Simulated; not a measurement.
**HBr2 (doublet): inputs that go wrong at distance Br1–H2 along a hydrogen transfer = 1.321 Å**

2 inputs are run for HBr2 (doublet) as typed; the log has to tell whether the result can be used and what must change.

Method: the settings change from run to run; program: unnamed code, Gaussian basis.

## 1. What is computed

The geometry derives from fragments relaxed apart (PBE0/def2-TZVP) and kept rigid, so it is no stationary point. A hydrogen atom is moved between rigid fragments. No spin-orbit coupling is included. 

3 atoms, charge 0, spin multiplicity 2.

Atoms are counted from 1 here; the program's logs count them from 0.

Bond lengths: Br1–H2 1.321 Å.

## 2. Input 1

File in.yaml:

```yaml
crystal:
  periodic: [false, false, false]
  atoms:
    - {symbol: Br, position_ang: [0.000000, 0.000000, -1.580000]}
    - {symbol: H, position_ang: [0.000000, 0.000000, -0.259000]}
    - {symbol: Br, position_ang: [0.000000, 0.000000, 1.839000]}
basis:
  gaussian: {orbitals: def2-SVP}
magnetization: {spin_polarized: false, initial_magnetization: 1}
correlation: {method: sc_nevpt2, electrons: outside_noble_gas}
scf: {lower_state_search: light}
```

Started as:

```
> dft run in.yaml --threads 1 --pin off --events-out ev --progress --plain --max-ram 2393MiB
```

The log of the run:

```text
Error: this correlation method needs an active space: name one as the reference
```

Wall time 0.03 s (1 thread of Arm Neoverse V1, shared host).

**Diagnosis.** The run was refused. This method needs an active space and has none. Fix: add an active_space block.

## 3. Input 2

File in.yaml:

```yaml
crystal:
  periodic: [false, false, false]
  atoms:
    - {symbol: Br, position_ang: [0.000000, 0.000000, -1.580000]}
    - {symbol: H, position_ang: [0.000000, 0.000000, -0.259000]}
    - {symbol: Br, position_ang: [0.000000, 0.000000, 1.839000]}
basis:
  gaussian: {orbitals: cc-pVDZ}
magnetization: {spin_polarized: false, initial_magnetization: 1}
correlation: {method: fic_mrcisd_q, electrons: outside_noble_gas, active_space: {window: {electrons: 40, orbitals: 30}}}
accuracy: high
```

The command is unchanged.

The log of the run:

```text
Functional definition: HF
  name "HF"
  cite "Fock, Z. Phys. 61, 126 (1930) doi:10.1007/BF01340294"
  parent pbe
  exchange = exact_x
  correlation = 0
1071 factors; integrals over basis functions are off by at most 4.6e-9 eV
mean field evaluation 1: about -140010.3068 eV, gradient 1.0e1 eV
mean field evaluation 2: about -140010.3133 eV, gradient 1.0e1 eV
mean field evaluation 4: about -140011.0944 eV, gradient 1.2e0 eV
mean field evaluation 8: about -140011.1026 eV, gradient 4.7e-4 eV
mean field evaluation 16: about -140011.1034 eV, gradient 2.9e-1 eV
mean field evaluation 32: about -140010.3068 eV, gradient 1.0e1 eV
mean field evaluation 64: about -140011.0939 eV, gradient 1.3e0 eV
mean field evaluation 96: about -140011.1260 eV, gradient 6.8e-2 eV
mean field evaluation 128: about -140009.3604 eV, gradient 4.2e0 eV
mean field -140011.12613973 eV, -5145.3139826852 hartree, gradient 2.0e-8 eV, S^2 0.750000; 11 other end points of the search recorded, 0 dependent functions left out
reference -140011.12613973 eV, -5145.3139826852 hartree; 36, 35 occupied and 23, 24 virtual orbitals, 1071 factors
Error: 40 electrons in 30 orbitals form no window around the highest filled level of the reference
```

It took 9 s on 1 thread of Arm Neoverse V1, shared host.

What is wrong: The run stopped with an error. The active window can't be built from these electrons and orbitals. To mend it, choose counts that fit the spin, the electrons and the basis.

## 4. Summary

```csv
input,level,ended,cause,time
1,'sc_nevpt2'/def2-SVP,refused,this method needs an active space and has none,0.03 s
2,"MRCISD+Q(40,30)/cc-pVDZ",stopped by an error,the active window can't be built from these electrons and orbitals,9 s
```

1 refused, 1 stopped by an error.
